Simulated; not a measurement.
## Molecular dynamics of Zr$_{12}$H$_{3}$CN$_{12}$

input.yaml

```yaml
crystal:
  lattice:
    - [6.489163, 0.0, 0.0]
    - [3.244582, 5.61978, 0.0]
    - [0.0, 0.0, 21.622974]
  atoms:
    - { symbol: Zr, position: [0.3333333, 0.8333333, 0.1075058] }
    - { symbol: "N", position: [0.0, 0.0, 0.0462471] }
    - { symbol: Zr, position: [0.3333333, 0.3333333, 0.1075058] }
    - { symbol: "N", position: [0.0, 0.5, 0.0462471] }
    - { symbol: Zr, position: [0.8333333, 0.8333333, 0.1075058] }
    - { symbol: "N", position: [0.5, 0.0, 0.0462471] }
    - { symbol: Zr, position: [0.8333333, 0.3333333, 0.1075058] }
    - { symbol: "N", position: [0.5, 0.5, 0.0462471] }
    - { symbol: Zr, position: [0.0, 0.5, 0.2300231] }
    - { symbol: "N", position: [0.6666667, 0.6666667, 0.1687645] }
    - { symbol: Zr, position: [0.0, 0.0, 0.2300231] }
    - { symbol: "N", position: [0.6666667, 0.1666667, 0.1687645] }
    - { symbol: Zr, position: [0.5, 0.5, 0.2300231] }
    - { symbol: "N", position: [0.1666667, 0.6666667, 0.1687645] }
    - { symbol: Zr, position: [0.5, 0.0, 0.2300231] }
    - { symbol: "N", position: [0.1666667, 0.1666667, 0.1687645] }
    - { symbol: Zr, position: [0.6666667, 0.1666667, 0.3525405] }
    - { symbol: "N", position: [0.3333333, 0.3333333, 0.2912818] }
    - { symbol: Zr, position: [0.6666667, 0.6666667, 0.3525405] }
    - { symbol: "N", position: [0.3333333, 0.8333333, 0.2912818] }
    - { symbol: Zr, position: [0.1666667, 0.1666667, 0.3525405] }
    - { symbol: "N", position: [0.8333333, 0.3333333, 0.2912818] }
    - { symbol: Zr, position: [0.1666667, 0.6666667, 0.3525405] }
    - { symbol: "N", position: [0.8333333, 0.8333333, 0.2912818] }
    - { symbol: C, position: [0.3987087, 0.1686351, 0.5425424], spin: 1.0 }
    - { symbol: H, position: [0.2846384, 0.1014327, 0.5591914] }
    - { symbol: H, position: [0.5802557, 0.0552231, 0.5591914] }
    - { symbol: H, position: [0.3323395, 0.3499019, 0.5591914] }
magnetization:
  spin_polarized: true
basis:
  ecutwfc: 420.0
kpoints:
  mp_grid: { grid: [2, 2, 1] }
hamiltonian:
  xc: lda
  pseudopotentials: { kind: paw, paw: { folder: soft_1 } }
scf:
  occupations: { method: fermi_dirac, width: 0.05 }
  lower_state_search: "off"
md:
  timestep: 0.75
  n_steps: 90
  ensemble: nve
  initial_velocities: zero
  seed: 267005
  initial_site_velocities:
    - { site: 24, velocity: [0.0, 0.0, -0.080109] }
    - { site: 25, velocity: [0.0, 0.0, -0.080109] }
    - { site: 26, velocity: [0.0, 0.0, -0.080109] }
    - { site: 27, velocity: [0.0, 0.0, -0.080109] }
  constraints: [{ sites: [0, 1, 2, 3, 4, 5, 6, 7] }]
```

Run as:

```bash
$ dft run input.yaml --threads 4 --pin off --max-ram 10240MiB --backend cpu --events-out ev --progress --plain --runs-dir out
```

It starts from an unrelaxed structure (largest force component 6.31 eV/Å).

Output, in part (warnings, step lines):

```
WARN: the starting moments were not kept: the SCF closed with an absolute magnetisation of 6.4e-4 μB, where they sum to 1 μB in size (1 site). That is at most 0.1 of that sum. Measured as dr2_m measures the in/out step, that magnetisation stands 3.0e-8 eV from none, at or under the dr2_threshold of …
md step     0: t =     0.00 fs  T =  1934.1 K  F+E_penalty+E_count = -53728.79936368 eV  E_kin = 5.000055 eV  conserved = -53723.79930891 eV  (48 SCF iters)
md step     1: t =     0.75 fs  T =  1947.7 K  F+E_penalty+E_count = -53728.83459173 eV  E_kin = 5.035267 eV  conserved = -53723.79932439 eV  (18 SCF iters)
md step     2: t =     1.50 fs  T =  1967.0 K  F+E_penalty+E_count = -53728.88452652 eV  E_kin = 5.085117 eV  conserved = -53723.79940928 eV  (20 SCF iters)
md step     3: t =     2.25 fs  T =  1991.4 K  F+E_penalty+E_count = -53728.94773733 eV  E_kin = 5.148220 eV  conserved = -53723.79951715 eV  (28 SCF iters)
md step     4: t =     3.00 fs  T =  2020.2 K  F+E_penalty+E_count = -53729.02236054 eV  E_kin = 5.222728 eV  conserved = -53723.79963205 eV  (28 SCF iters)
md step     5: t =     3.75 fs  T =  2052.7 K  F+E_penalty+E_count = -53729.10647438 eV  E_kin = 5.306745 eV  conserved = -53723.79972952 eV  (28 SCF iters)
md step     6: t =     4.50 fs  T =  2088.3 K  F+E_penalty+E_count = -53729.19841496 eV  E_kin = 5.398611 eV  conserved = -53723.79980401 eV  (23 SCF iters)
md step     7: t =     5.25 fs  T =  2126.3 K  F+E_penalty+E_count = -53729.29682461 eV  E_kin = 5.496939 eV  conserved = -53723.79988549 eV  (37 SCF iters)
[... lines left out ...]
```

The steps, from the saved trajectory:

```json
{"time (fs)": "0", "T (K)": "1934", "potential energy less start (eV)": "0.000", "conserved less start (meV/atom)": "0.00"}
{"time (fs)": "2.25", "T (K)": "1991", "potential energy less start (eV)": "-0.148", "conserved less start (meV/atom)": "-0.01"}
{"time (fs)": "4.5", "T (K)": "2088", "potential energy less start (eV)": "-0.399", "conserved less start (meV/atom)": "-0.02"}
{"time (fs)": "6.75", "T (K)": "2208", "potential energy less start (eV)": "-0.708", "conserved less start (meV/atom)": "-0.03"}
{"time (fs)": "9", "T (K)": "2331", "potential energy less start (eV)": "-1.028", "conserved less start (meV/atom)": "-0.04"}
{"time (fs)": "11.25", "T (K)": "2446", "potential energy less start (eV)": "-1.323", "conserved less start (meV/atom)": "-0.04"}
{"time (fs)": "13.5", "T (K)": "2555", "potential energy less start (eV)": "-1.605", "conserved less start (meV/atom)": "-0.03"}
{"time (fs)": "15.75", "T (K)": "2667", "potential energy less start (eV)": "-1.896", "conserved less start (meV/atom)": "-0.03"}
{"time (fs)": "18", "T (K)": "2791", "potential energy less start (eV)": "-2.215", "conserved less start (meV/atom)": "-0.03"}
{"time (fs)": "20.25", "T (K)": "2930", "potential energy less start (eV)": "-2.574", "conserved less start (meV/atom)": "-0.03"}
{"time (fs)": "22.5", "T (K)": "3089", "potential energy less start (eV)": "-2.986", "conserved less start (meV/atom)": "-0.03"}
{"time (fs)": "24.75", "T (K)": "3268", "potential energy less start (eV)": "-3.449", "conserved less start (meV/atom)": "-0.08"}
{"time (fs)": "27", "T (K)": "3403", "potential energy less start (eV)": "-3.805", "conserved less start (meV/atom)": "-0.24"}
{"time (fs)": "29.25", "T (K)": "3323", "potential energy less start (eV)": "-3.602", "conserved less start (meV/atom)": "-0.38"}
{"time (fs)": "31.5", "T (K)": "2890", "potential energy less start (eV)": "-2.479", "conserved less start (meV/atom)": "-0.33"}
{"time (fs)": "33.75", "T (K)": "2200", "potential energy less start (eV)": "-0.692", "conserved less start (meV/atom)": "-0.15"}
{"time (fs)": "36", "T (K)": "1533", "potential energy less start (eV)": "1.039", "conserved less start (meV/atom)": "0.05"}
{"time (fs)": "38.25", "T (K)": "1158", "potential energy less start (eV)": "2.009", "conserved less start (meV/atom)": "0.06"}
{"time (fs)": "40.5", "T (K)": "1113", "potential energy less start (eV)": "2.122", "conserved less start (meV/atom)": "-0.01"}
{"time (fs)": "42.75", "T (K)": "1305", "potential energy less start (eV)": "1.625", "conserved less start (meV/atom)": "-0.02"}
{"time (fs)": "45", "T (K)": "1665", "potential energy less start (eV)": "0.692", "conserved less start (meV/atom)": "-0.11"}
{"time (fs)": "47.25", "T (K)": "2062", "potential energy less start (eV)": "-0.337", "conserved less start (meV/atom)": "-0.18"}
{"time (fs)": "49.5", "T (K)": "2378", "potential energy less start (eV)": "-1.154", "conserved less start (meV/atom)": "-0.22"}
{"time (fs)": "51.75", "T (K)": "2519", "potential energy less start (eV)": "-1.522", "conserved less start (meV/atom)": "-0.34"}
{"time (fs)": "54", "T (K)": "2352", "potential energy less start (eV)": "-1.089", "conserved less start (meV/atom)": "-0.28"}
{"time (fs)": "56.25", "T (K)": "1996", "potential energy less start (eV)": "-0.160", "conserved less start (meV/atom)": "-0.01"}
{"time (fs)": "58.5", "T (K)": "1759", "potential energy less start (eV)": "0.454", "conserved less start (meV/atom)": "0.02"}
{"time (fs)": "60.75", "T (K)": "1722", "potential energy less start (eV)": "0.544", "conserved less start (meV/atom)": "-0.09"}
{"time (fs)": "63", "T (K)": "1751", "potential energy less start (eV)": "0.472", "conserved less start (meV/atom)": "-0.06"}
{"time (fs)": "65.25", "T (K)": "1878", "potential energy less start (eV)": "0.142", "conserved less start (meV/atom)": "-0.11"}
{"time (fs)": "67.5", "T (K)": "2001", "potential energy less start (eV)": "-0.197", "conserved less start (meV/atom)": "-0.89"}
```

All steps were run. The conserved energy stayed within 0.89 meV per atom of its start (net change -0.89 meV per atom), so the integration is sound. A run of 0.068 ps of so small a system gives no equilibrium averages. Limits of this set-up: coarse k mesh, slab without dipole correction, PAW files made for another functional.

Mean squared displacements from the first frame to the last: Zr 0.03 Å², N 0.01 Å², C 6.57 Å², H 13.72 Å².

Last frame:

```xyz
28
Lattice="6.4892 0.0000 0.0000 3.2446 5.6198 0.0000 0.0000 0.0000 21.6230" Properties=species:S:1:pos:R:3
Zr 4.867 4.683 2.325
N 0.000 0.000 1.000
Zr 3.245 1.873 2.325
N 1.622 2.810 1.000
Zr 8.111 4.683 2.325
N 3.245 0.000 1.000
Zr 6.489 1.873 2.325
N 4.867 2.810 1.000
Zr 1.604 2.828 5.106
N 6.489 3.787 3.735
Zr -0.003 0.003 5.126
N 4.870 0.927 3.729
Zr 4.883 2.831 5.104
N 3.239 3.804 3.739
Zr 3.243 -0.003 5.132
N 1.617 0.937 3.727
Zr 5.090 0.894 7.370
N 3.244 1.956 6.037
Zr 6.493 3.778 7.504
N 4.892 4.658 6.268
Zr 1.382 0.903 7.336
N 6.473 2.010 6.200
Zr 3.235 3.729 7.493
N 8.107 4.644 6.259
C 3.117 1.242 9.185
H 3.193 0.469 10.092
H 5.123 -4.022 9.055
H 3.943 1.728 9.589
```

The run took 50 min on 4 threads of Arm Neoverse V1 (shared host), peak memory 2.5 GiB.
